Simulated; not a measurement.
# Sc2Ni2Sn: one candidate structure, part 2 of 3

Where does Sc2Ni2Sn go from the start given, structure reported for this formula (P4/mbm, No. 127)?

DFT PBE, scalar-relativistic, plane waves, PAW. Earlier steps stand in the parts before.

**3. Full relaxation**

input.yaml reads:

```yaml
crystal:
  lattice:
    - [7.0928, 0.0, 0.0]
    - [0.0, 7.0928, 0.0]
    - [0.0, 0.0, 3.38]
  atoms:
    - { symbol: Sc, position: [0.1651, 0.6651, 0.5] }
    - { symbol: Sc, position: [0.3349, 0.1651, 0.5] }
    - { symbol: Sc, position: [0.8349, 0.3349, 0.5] }
    - { symbol: Sc, position: [0.6651, 0.8349, 0.5] }
    - { symbol: Ni, position: [0.3766, 0.8766, 0.0] }
    - { symbol: Ni, position: [0.1234, 0.3766, 0.0] }
    - { symbol: Ni, position: [0.6234, 0.1234, 0.0] }
    - { symbol: Ni, position: [0.8766, 0.6234, 0.0] }
    - { symbol: Sn, position: [0.0, 0.0, 0.0] }
    - { symbol: Sn, position: [0.5, 0.5, 0.0] }
basis:
  ecutwfc: 420
kpoints:
  mp_grid: { grid: [6, 6, 12] }
hamiltonian:
  xc: pbe
scf:
  occupations: { method: gaussian, width: 0.1 }
output:
  forces: true
  stress: true
  eigenvalues: true
relax:
  adjacent_minimum: "off"
  f_tol: 0.01
  max_steps: 80
  cell: { stress_tol: 0.05 }
```

Command:

```
dft run input.yaml --threads 1 --pin off --max-ram 2560MiB --backend cpu --events-out ev --progress --plain --runs-dir out
```

The log of the run:

```text
Warning: RAYON_NUM_THREADS=1 ignored (pool sized by the plan → 1); use --threads N
Engine: dft, x86_64-unknown-linux-gnu
Pseudopotentials: kind: paw
Pseudopotential: Sc, paw, valence charge 11, recommended cutoff 420 eV (normal), Sc.paw
Pseudopotential: Ni, paw, valence charge 18, recommended cutoff 420 eV (normal), Ni.paw
Pseudopotential: Sn, paw, valence charge 14, recommended cutoff 420 eV (normal), Sn.paw
Functional definition: PBE
  parameter kappa = 0.804
  parameter beta = 0.06672455060314922
  exchange = pbe_x(kappa = kappa, mu = beta*pi^2/3)
  correlation = pbe_c(beta = beta)
Crystal: 10 atoms, lattice volume = 170.040 Å³
Basis set: ecut = 420 eV, 3335 PW (Γ), exchange–correlation on 96×96×48 points (8 copies of the dense FFT grid, shifted against one another)
Bands: 87, of which v1, the nominal top of the filled ones, is band 72 counted from 1 (71 counted from 0)
Symmetry: 16 space group operations
Space group: P4/mbm (ITA 127), of the structure as read, at distance tolerance 5.5e-5 Å
k-points: 70 of 432
Non-local potential: Sc, projectors of the file, l = 0: 3, l = 1: 2, l = 2: 3, l = 3: 1
Non-local potential: Ni, projectors of the file, l = 0: 3, l = 1: 2, l = 2: 3, l = 3: 1
Non-local potential: Sn, projectors of the file, l = 0: 2, l = 1: 2, l = 2: 2, l = 3: 2
PAW form: soft (Blöchl's): semilocal exchange-correlation on the pseudo side does not see the compensation charge
PAW one-centre angular grid: Sc, 590 points (default); XC on 64 Gauss nodes
PAW one-centre angular grid: Ni, 590 points (default); XC on 64 Gauss nodes
PAW one-centre angular grid: Sn, 590 points (default); XC on 64 Gauss nodes
Initial density: superposition of atomic densities (neutral atoms: chi_scale 0, normalization atom), corrected by the library's trained network
Initial wavefunctions: pseudopotential atomic-orbital guess
Functional: x = pbe(κ = 0.804, μ = 0.2195149727645171), c = pbe(β = 0.06672455060314922)
SCF iter   1: F=—  HF=-43956.634585 eV  |F-HF|=—  |Δ(HF+E_count)|=         —  Δρ=1.87e-3  dr2=8.35e-3  ethr=1.77e-3  ⟨swp⟩=5.8  Hψ=22002  notcnv=0
preconditioner: auto → Kerker (q_TF=auto, 2.654 Å⁻¹)  [metal: Δε(μ)=0.011 eV  Ē_g=13.823 eV  σ=0.100 eV  W_gap=0.06  n_scr=50 (ndim 8)  ℏωp=29.0 eV  f_vac=0.000  D(μ)=6.88/eV (n_scr^D=54)]
SCF iter   2: F=—  HF=-43956.633857 eV  |F-HF|=—  |Δ(HF+E_count)|=   7.28e-4  Δρ=1.06e-3  dr2=3.08e-3  ethr=5.80e-6  ⟨swp⟩=2.0  Hψ=12060  notcnv=0
SCF iter   3: F=—  HF=-43956.633559 eV  |F-HF|=—  |Δ(HF+E_count)|=   2.99e-4  Δρ=4.34e-4  dr2=4.31e-4  ethr=2.14e-6  ⟨swp⟩=2.0  Hψ=7738  notcnv=0
SCF iter   4: F=—  HF=-43956.633475 eV  |F-HF|=—  |Δ(HF+E_count)|=   8.41e-5  Δρ=1.42e-4  dr2=6.21e-5  ethr=2.99e-7  ⟨swp⟩=2.0  Hψ=7746  notcnv=0
SCF iter   5: F=—  HF=-43956.633267 eV  |F-HF|=—  |Δ(HF+E_count)|=   2.07e-4  Δρ=4.39e-5  dr2=3.22e-6  ethr=4.31e-8  ⟨swp⟩=2.0  Hψ=8006  notcnv=0
SCF iter   6: F=—  HF=-43956.633267 eV  |F-HF|=—  |Δ(HF+E_count)|=   5.30e-7  Δρ=1.77e-5  dr2=5.90e-7  ethr=2.24e-9  ⟨swp⟩=2.1  Hψ=8089  notcnv=0
SCF iter   7: F=-43956.633266 eV  HF=-43956.633267 eV  |F-HF|=6.86e-8  |Δ(HF+E_count)|=   1.87e-8  Δρ=7.49e-6  dr2=9.32e-8  ethr=6.94e-11  ⟨swp⟩=7.5  Hψ=29178  notcnv=0
SCF 1 converged in 7 iterations: F = -43956.633266 eV  dr2 = 9.32e-8
relax step   1: F+E_penalty+E_count = -43956.63326643 eV  Δ(F+E_penalty+E_count) = +0.000e0 eV  max|allowed force component| = 2.045e-1 eV/Å  Δτ_max = 0.0000 Å  P = +1.527 GPa  Ω = 170.040 Å³  (7 SCF iters, dr2 threshold 1.00e-7 eV, accepted)
Crystal: 10 atoms, lattice volume = 172.892 Å³
Basis set: ecut = 420 eV, 3367 PW (Γ), exchange–correlation on 96×96×48 points (8 copies of the dense FFT grid, shifted against one another)
Initial density: handed on by an earlier stage of this run
Initial wavefunctions: those handed on with the density
iter 1 solved again at ethr=3.87e-5 eV; its pass at ethr=3.10e-3 eV (dr2=5.58e-2 eV) is discarded
SCF iter   1: F=—  HF=-43956.678145 eV  |F-HF|=—  |Δ(HF+E_count)|=         —  Δρ=3.30e-3  dr2=5.59e-2  ethr=3.87e-5  ⟨swp⟩=1.1  Hψ=28209  notcnv=0
preconditioner: auto → Kerker (q_TF=auto, 2.646 Å⁻¹)  [metal: Δε(μ)=0.006 eV  Ē_g=13.774 eV  σ=0.100 eV  W_gap=0.03  n_scr=54 (ndim 8)  ℏωp=28.8 eV  f_vac=0.000  D(μ)=7.01/eV (n_scr^D=70)]
SCF iter   2: F=—  HF=-43956.670067 eV  |F-HF|=—  |Δ(HF+E_count)|=   8.08e-3  Δρ=2.01e-3  dr2=2.65e-2  ethr=3.87e-5  ⟨swp⟩=1.0  Hψ=6093  notcnv=0
SCF iter   3: F=—  HF=-43956.663726 eV  |F-HF|=—  |Δ(HF+E_count)|=   6.34e-3  Δρ=3.78e-4  dr2=7.09e-4  ethr=1.84e-5  ⟨swp⟩=2.0  Hψ=8096  notcnv=0
SCF iter   4: F=—  HF=-43956.663437 eV  |F-HF|=—  |Δ(HF+E_count)|=   2.89e-4  Δρ=2.19e-4  dr2=1.22e-4  ethr=4.92e-7  ⟨swp⟩=2.0  Hψ=9663  notcnv=0
SCF iter   5: F=—  HF=-43956.663418 eV  |F-HF|=—  |Δ(HF+E_count)|=   1.92e-5  Δρ=1.35e-4  dr2=2.13e-5  ethr=8.44e-8  ⟨swp⟩=2.0  Hψ=9357  notcnv=0
SCF iter   6: F=-43956.663415 eV  HF=-43956.663415 eV  |F-HF|=3.84e-7  |Δ(HF+E_count)|=   2.77e-6  Δρ=2.12e-5  dr2=7.88e-7  ethr=6.94e-10  ⟨swp⟩=5.8  Hψ=30223  notcnv=0
SCF 2 converged in 6 iterations: F = -43956.663415 eV  dr2 = 7.88e-7
relax step   2: F+E_penalty+E_count = -43956.66341467 eV  Δ(F+E_penalty+E_count) = -3.015e-2 eV  max|allowed force component| = 5.537e-2 eV/Å  Δτ_max = 0.0370 Å  P = -0.479 GPa  Ω = 172.892 Å³  energy of the carried Pulay correction = -7.480e-4 eV  (6 SCF iters, dr2 threshold 1.00e-6 eV, accepted)
Crystal: 10 atoms, lattice volume = 172.029 Å³
iter 1 solved again at ethr=1.47e-6 eV; its pass at ethr=3.10e-3 eV (dr2=2.11e-3 eV) is discarded
SCF iter   1: F=—  HF=-43956.667462 eV  |F-HF|=—  |Δ(HF+E_count)|=         —  Δρ=9.18e-4  dr2=2.27e-3  ethr=1.47e-6  ⟨swp⟩=2.0  Hψ=26778  notcnv=0
preconditioner: auto → Kerker (q_TF=auto, 2.649 Å⁻¹)  [metal: Δε(μ)=0.003 eV  Ē_g=13.767 eV  σ=0.100 eV  W_gap=0.02  n_scr=54 (ndim 8)  ℏωp=28.9 eV  f_vac=0.000  D(μ)=7.01/eV (n_scr^D=70)]
SCF iter   2: F=—  HF=-43956.667125 eV  |F-HF|=—  |Δ(HF+E_count)|=   3.37e-4  Δρ=4.56e-4  dr2=7.55e-4  ethr=1.47e-6  ⟨swp⟩=1.0  Hψ=6093  notcnv=0
SCF iter   3: F=—  HF=-43956.666921 eV  |F-HF|=—  |Δ(HF+E_count)|=   2.04e-4  Δρ=1.38e-4  dr2=3.61e-5  ethr=5.25e-7  ⟨swp⟩=2.0  Hψ=8167  notcnv=0
SCF iter   4: F=—  HF=-43956.666761 eV  |F-HF|=—  |Δ(HF+E_count)|=   1.60e-4  Δρ=5.60e-5  dr2=4.43e-6  ethr=2.51e-8  ⟨swp⟩=2.0  Hψ=8076  notcnv=0
iter 5 did not close the SCF: its close was put off for the readings that it lacked (scf_convergence_deferred on its scf_iter line)
SCF iter   5: F=-43956.666760 eV  HF=-43956.666760 eV  |F-HF|=1.18e-7  |Δ(HF+E_count)|=   5.60e-7  Δρ=1.12e-5  dr2=2.23e-7  ethr=3.08e-9  ⟨swp⟩=2.6  Hψ=8455  notcnv=0
SCF iter   6: F=-43956.666760 eV  HF=-43956.666760 eV  |F-HF|=1.51e-8  |Δ(HF+E_count)|=   4.87e-8  Δρ=4.20e-6  dr2=3.25e-8  ethr=1.55e-10  ⟨swp⟩=3.0  Hψ=19619  notcnv=0
SCF 3 converged in 6 iterations: F = -43956.666760 eV  dr2 = 3.25e-8
relax step   3: F+E_penalty+E_count = -43956.66676031 eV  Δ(F+E_penalty+E_count) = -3.346e-3 eV  max|allowed force component| = 3.187e-2 eV/Å  Δτ_max = 0.0063 Å  P = -0.012 GPa  Ω = 172.029 Å³  energy of the carried Pulay correction = -5.228e-4 eV  (6 SCF iters, dr2 threshold 7.44e-7 eV, accepted)
[... 11 lines left out ...]
relax step   4: F+E_penalty+E_count = -43956.66724569 eV  Δ(F+E_penalty+E_count) = -4.854e-4 eV  max|allowed force component| = 8.429e-3 eV/Å  Δτ_max = 0.0064 Å  P = -0.047 GPa  Ω = 172.033 Å³  energy of the carried Pulay correction = -5.240e-4 eV  (6 SCF iters, dr2 threshold 6.35e-8 eV, accepted)
[... 10 lines left out ...]
relax step   5: F+E_penalty+E_count = -43956.66750166 eV  Δ(F+E_penalty+E_count) = -2.560e-4 eV  max|allowed force component| = 5.826e-4 eV/Å  Δτ_max = 0.0021 Å  P = +0.009 GPa  Ω = 171.948 Å³  energy of the carried Pulay correction = -5.018e-4 eV  (6 SCF iters, dr2 threshold 2.71e-8 eV, accepted)
Initial wavefunctions: pseudopotential atomic-orbital guess (no wavefunctions were taken with the density)
iter 1 solved again at ethr=1.93e-7 eV; its pass at ethr=3.10e-3 eV (dr2=2.78e-4 eV) is discarded
SCF iter   1: F=—  HF=-43956.667769 eV  |F-HF|=—  |Δ(HF+E_count)|=         —  Δρ=2.48e-4  dr2=2.25e-6  ethr=1.93e-7  ⟨swp⟩=3.6  Hψ=38498  notcnv=0
preconditioner: auto → Kerker (q_TF=auto, 2.649 Å⁻¹)  [metal: Δε(μ)=0.009 eV  Ē_g=13.772 eV  σ=0.100 eV  W_gap=0.05  n_scr=54 (ndim 8)  ℏωp=28.9 eV  f_vac=0.000  D(μ)=6.87/eV (n_scr^D=54)]
SCF iter   2: F=—  HF=-43956.667896 eV  |F-HF|=—  |Δ(HF+E_count)|=   1.27e-4  Δρ=1.26e-4  dr2=5.88e-7  ethr=1.56e-9  ⟨swp⟩=2.0  Hψ=9566  notcnv=0
SCF iter   3: F=—  HF=-43956.667996 eV  |F-HF|=—  |Δ(HF+E_count)|=   1.00e-4  Δρ=3.31e-6  dr2=9.49e-9  ethr=4.09e-10  ⟨swp⟩=1.0  Hψ=6090  notcnv=0
SCF iter   4: F=—  HF=-43956.667996 eV  |F-HF|=—  |Δ(HF+E_count)|=   1.69e-8  Δρ=7.41e-7  dr2=8.13e-10  ethr=6.59e-12  ⟨swp⟩=2.1  Hψ=8402  notcnv=0
SCF iter   5: F=—  HF=-43956.667996 eV  |F-HF|=—  |Δ(HF+E_count)|=  2.76e-10  Δρ=4.06e-7  dr2=2.57e-10  ethr=1.00e-12  ⟨swp⟩=1.9  Hψ=6644  notcnv=0
SCF iter   6: F=-43956.667996 eV  HF=-43956.667996 eV  |F-HF|=2.18e-11  |Δ(HF+E_count)|=    0.00e0  Δρ=4.79e-8  dr2=5.46e-12  ethr=1.00e-12  ⟨swp⟩=4.4  Hψ=20615  notcnv=0
SCF 6 converged in 6 iterations: F = -43956.667996 eV  dr2 = 5.46e-12
relax step   6: F+E_penalty+E_count = -43956.66799600 eV  Δ(F+E_penalty+E_count) = -4.943e-4 eV  max|allowed force component| = 5.721e-4 eV/Å  Δτ_max = 0.0000 Å  P = +0.007 GPa  Ω = 171.948 Å³  stress off target by 7.32e-3 GPa  SCF on the basis re-selected at this cell (its energy is not comparable with the rows above)  (6 SCF iters)
basis re-selected at this cell: Δ(F+E_penalty+E_count) = -4.943e-4 eV, ΔP = -0.002 GPa vs the last step (what re-selecting the basis moved, of the pressure what is left beyond the Pulay correction that the steps carried, after the strain that the cell walked since its last selection, with what the two solves' SCF thresholds leave and, on support functions, any second-order correction that the steps lacked; it is no measure of the basis error at this ecutwfc). This SCF's stress stands 7.32e-3 GPa from its target on what of the cell is left free (relax.cell.stress_tol is 5.00e-2 GPa) and its largest allowed force component is 5.72e-4 eV/Å (relax.f_tol is 1.00e-2 eV/Å): within both
SCF converged after 6 iterations
Free energy (F): -43956.667996 eV
Harris-Foulkes:  -43956.667996 eV  (|F-HF|=2.18e-11)
Internal energy: -43956.633657 eV  (E = F + TS)
E sigma→0 (E₀):  -43956.650826 eV
Entropy (-TS):   -0.034339 eV (-3.434 meV/atom)
Fermi energy:    13.624103 eV
--- Per-component energies (eV) ---
  E_band       = -2015.162478
  E_kinetic    = 2565.494406
  E_local      = -21845.196632  (includes V_loc(G=0)·N_el)
  E_nonlocal   = 2816.914664
  E_hartree    = 9454.213549
  E_xc         = -1525.003716
  E_vxc        = -1151.307273  (∫ρ·V_xc dr)
  E_paw        = -18631.693740  (= ΣΔE_a)
  E_vpaw       = -3309.496735  (= ΣTr[D̂ρ^β])
  E_aug_tail   = 0.001945  (compensation charges beyond the density's cutoff)
  E_ewald      = -16791.364131
  E_smearing   = -0.034339  (= −TS)
  E_closure    = -0.000000  (closes the sum)
  Σ components = -43956.667996   (vs F -43956.667996, Δ=0.00e0)
--- Forces (eV/Å), atoms counted from 1 ---
  atom   1  Sc     0.00057209     0.00057209    -0.00000000
  atom   2  Sc    -0.00057209     0.00057209     0.00000000
  atom   3  Sc    -0.00057209    -0.00057209     0.00000000
  atom   4  Sc     0.00057209    -0.00057209    -0.00000000
  atom   5  Ni    -0.00020443    -0.00020443     0.00000000
  atom   6  Ni     0.00020443    -0.00020443    -0.00000000
  atom   7  Ni     0.00020443     0.00020443    -0.00000000
  atom   8  Ni    -0.00020443     0.00020443     0.00000000
  atom   9  Sn    -0.00000000    -0.00000000    -0.00000000
  atom  10  Sn    -0.00000000     0.00000000     0.00000000
  max |Σ_I F_I| component: 6.94e-17 eV/Å
--- Stress (GPa, compression-positive) ---
        0.006809      -0.000000      -0.000000
       -0.000000       0.006809      -0.000000
       -0.000000      -0.000000       0.007319
  P = ⅓ Tr σ = 0.0070 GPa (0.070 kbar)
--- Band table (eV; the first three rows and the last of 70) ---
  k-point 0: bands = ["-89.2849", "-89.2849", "-89.2795", "-89.2795", "-49.7763", "-49.7762", "-49.7710", "-49.7710", "-49.6861", "-49.6858", "-49.6418", "-49.6418", "-49.6364", "-49.6363", "-49.6296", "-49.6296", "-35.7032", "-35.6951", "-35.6930", "-35.6930", "-14.4410", "-14.4246", "-14.4246", "-14.3851", "-14.3851", "-14.3237", "-14.2725", "-14.2725", "-14.2506", "-14.2442", "-14.2423", "-14.2423", "-7.5738", "-7.5714", "-7.4712", "-7.4712", "-7.4682", "-7.4682", "-7.4401", "-7.4351", "-7.4329", "-7.4295", "4.2055", "5.3142", "8.7273", "8.7273", "9.4513", "9.6813", "10.4054", "10.4054", "10.8238", "11.0096", "11.0096", "11.0988", "11.3024", "11.4085", "11.6741", "11.6741", "11.7454", "11.8177", "11.9227", "11.9227", "12.1251", "12.3334", "12.3334", "12.3372", "12.4881", "12.6828", "12.8811", "12.8811", "13.0232", "14.3993", "14.9745", "15.0597", "15.0597", "15.0601", "15.1237", "15.3601", "15.3601", "15.6702", "15.7640", "15.7640", "16.5131", "16.5949", "16.8571", "16.8571", "16.8878"]
  k-point 1: bands = ["-89.2849", "-89.2849", "-89.2795", "-89.2795", "-49.7765", "-49.7764", "-49.7712", "-49.7712", "-49.6861", "-49.6858", "-49.6418", "-49.6418", "-49.6364", "-49.6363", "-49.6296", "-49.6296", "-35.7023", "-35.6943", "-35.6921", "-35.6921", "-14.4397", "-14.4234", "-14.4234", "-14.3838", "-14.3832", "-14.3229", "-14.2715", "-14.2715", "-14.2622", "-14.2549", "-14.2529", "-14.2529", "-7.5641", "-7.5618", "-7.4740", "-7.4740", "-7.4718", "-7.4718", "-7.4393", "-7.4348", "-7.4325", "-7.4297", "4.2991", "5.3830", "8.8124", "8.8124", "9.5337", "9.7342", "10.4338", "10.4338", "10.8437", "11.0606", "11.0606", "11.1370", "11.3044", "11.4228", "11.6769", "11.6769", "11.7128", "11.7334", "11.9326", "11.9326", "12.0431", "12.3199", "12.3199", "12.3643", "12.4863", "12.6856", "12.8595", "12.8595", "13.1319", "14.4722", "14.8262", "15.0196", "15.0827", "15.0827", "15.1913", "15.2781", "15.3258", "15.3258", "15.7906", "15.7906", "16.2853", "16.4053", "16.7508", "16.7518", "16.7518"]
  k-point 2: bands = ["-89.2849", "-89.2849", "-89.2795", "-89.2795", "-49.7770", "-49.7769", "-49.7716", "-49.7716", "-49.6860", "-49.6858", "-49.6417", "-49.6417", "-49.6364", "-49.6362", "-49.6295", "-49.6295", "-35.6997", "-35.6920", "-35.6898", "-35.6898", "-14.4359", "-14.4201", "-14.4201", "-14.3805", "-14.3779", "-14.3206", "-14.2938", "-14.2840", "-14.2819", "-14.2819", "-14.2688", "-14.2688", "-7.5376", "-7.5355", "-7.4820", "-7.4820", "-7.4815", "-7.4815", "-7.4371", "-7.4340", "-7.4315", "-7.4302", "4.5763", "5.5865", "9.0540", "9.0540", "9.7732", "9.8712", "10.5082", "10.5082", "10.8779", "11.2089", "11.2089", "11.2162", "11.3084", "11.4770", "11.5706", "11.6038", "11.6906", "11.6906", "11.8890", "11.9460", "11.9460", "12.2885", "12.2885", "12.3740", "12.4671", "12.6929", "12.8112", "12.8112", "13.4219", "14.1472", "14.4588", "14.6607", "14.8953", "15.0311", "15.0311", "15.3185", "15.3185", "15.3670", "15.7285", "15.8792", "15.8792", "16.0975", "16.1766", "16.5538", "16.5538"]
  k-point 69: bands = ["-89.2848", "-89.2848", "-89.2794", "-89.2794", "-49.7790", "-49.7790", "-49.7735", "-49.7735", "-49.6857", "-49.6857", "-49.6416", "-49.6416", "-49.6361", "-49.6361", "-49.6294", "-49.6294", "-35.6858", "-35.6858", "-35.6803", "-35.6803", "-14.4096", "-14.4096", "-14.4023", "-14.4023", "-14.4007", "-14.4007", "-14.3956", "-14.3956", "-14.3339", "-14.3339", "-14.2601", "-14.2601", "-7.5215", "-7.5215", "-7.5135", "-7.5135", "-7.4315", "-7.4315", "-7.4293", "-7.4293", "-7.4266", "-7.4266", "6.7519", "6.7519", "9.5653", "9.5653", "9.6032", "9.6032", "10.8991", "10.8991", "11.2104", "11.2104", "11.4651", "11.4651", "11.5099", "11.5099", "11.6159", "11.6159", "11.9436", "11.9436", "12.1348", "12.1348", "12.3332", "12.3332", "12.3787", "12.3787", "12.5348", "12.5348", "12.5998", "12.5998", "13.1063", "13.1063", "13.5830", "13.5830", "13.6168", "13.6168", "14.0114", "14.0114", "15.4975", "15.4975", "15.7899", "15.7899", "15.9210", "15.9210", "16.8544", "16.8544", "17.3819"]
--- Relaxed structure (5 steps of the walk, 5 accepted, 1 SCFs on fresh bases) ---
  F+E_penalty+E_count = -43956.66799600 eV   max|allowed force component| = 5.721e-4 eV/Å   (the final SCF, on the basis selected at the relaxed cell)
  cell:  # Å, volume = 171.9484 Å³
    - [7.123589621745275, 3.3132888636678465e-34, 1.571886005935828e-33]
    - [2.3115968816287298e-35, 7.123589621745275, 1.8492775053029839e-34]
    - [8.371913403186177e-34, 8.812539431429175e-35, 3.388444341922651]
  atoms:
    - { symbol: Sc, position: [0.16928656908616835, 0.6692865690861683, 0.5] }
    - { symbol: Sc, position: [0.3307134309138316, 0.16928656908616835, 0.5] }
    - { symbol: Sc, position: [0.8307134309138317, 0.3307134309138316, 0.5] }
    - { symbol: Sc, position: [0.6692865690861683, 0.8307134309138317, 0.5] }
    - { symbol: Ni, position: [0.3761307523965991, 0.8761307523965991, -1.32367614148346e-34] }
    - { symbol: Ni, position: [0.12386924760340101, 0.3761307523965991, -1.7154150046861535e-34] }
    - { symbol: Ni, position: [0.623869247603401, 0.12386924760340101, 5.51394479198687e-34] }
    - { symbol: Ni, position: [0.8761307523965991, 0.623869247603401, -7.449044880746316e-34] }
    - { symbol: Sn, position: [2.2928931574670235e-20, -2.8279015608761006e-20, 3.606444477282833e-34] }
    - { symbol: Sn, position: [0.5, 0.5, -4.030234562094717e-34] }
```

Wall time 2 min (1 thread of AMD EPYC 9R45 (Zen 5), shared host); peak memory 1 GiB.

Relaxation path:

| step | energy from step 1 (eV/cell) | largest force component (eV/Å) | pressure (GPa) | volume (Å³) |
| --- | --- | --- | --- | --- |
| 1 | 0.0000 | 0.2045 | 1.53 | 170.04 |
| 2 | -0.0301 | 0.0554 | -0.48 | 172.89 |
| 3 | -0.0335 | 0.0319 | -0.01 | 172.03 |
| 4 | -0.0340 | 0.0084 | -0.05 | 172.03 |
| 5 | -0.0342 | 0.0006 | 0.01 | 171.95 |
| 6 | -0.0347 | 0.0006 | 0.01 | 171.95 |

Step 1 is the start. Step 6 repeats the geometry before it on a plane-wave basis chosen anew for that cell, so its energy need not be comparable with the rows above.

|  | before | after | change |
| --- | --- | --- | --- |
| a (Å) | 7.093 | 7.124 | +0.4 % |
| b (Å) | 7.093 | 7.124 | +0.4 % |
| c (Å) | 3.380 | 3.388 | +0.2 % |
| volume (Å³/atom) | 17.00 | 17.19 | +1.1 % |
| shortest distance (Å) | 2.476 | 2.496 | +0.8 % |
| space group (0.01 Å) | P4/mbm | P4/mbm | same |

The run keeps the 16 symmetry operations of the start, so it could not have lowered the symmetry.

(Continued in part 3 of 3.)
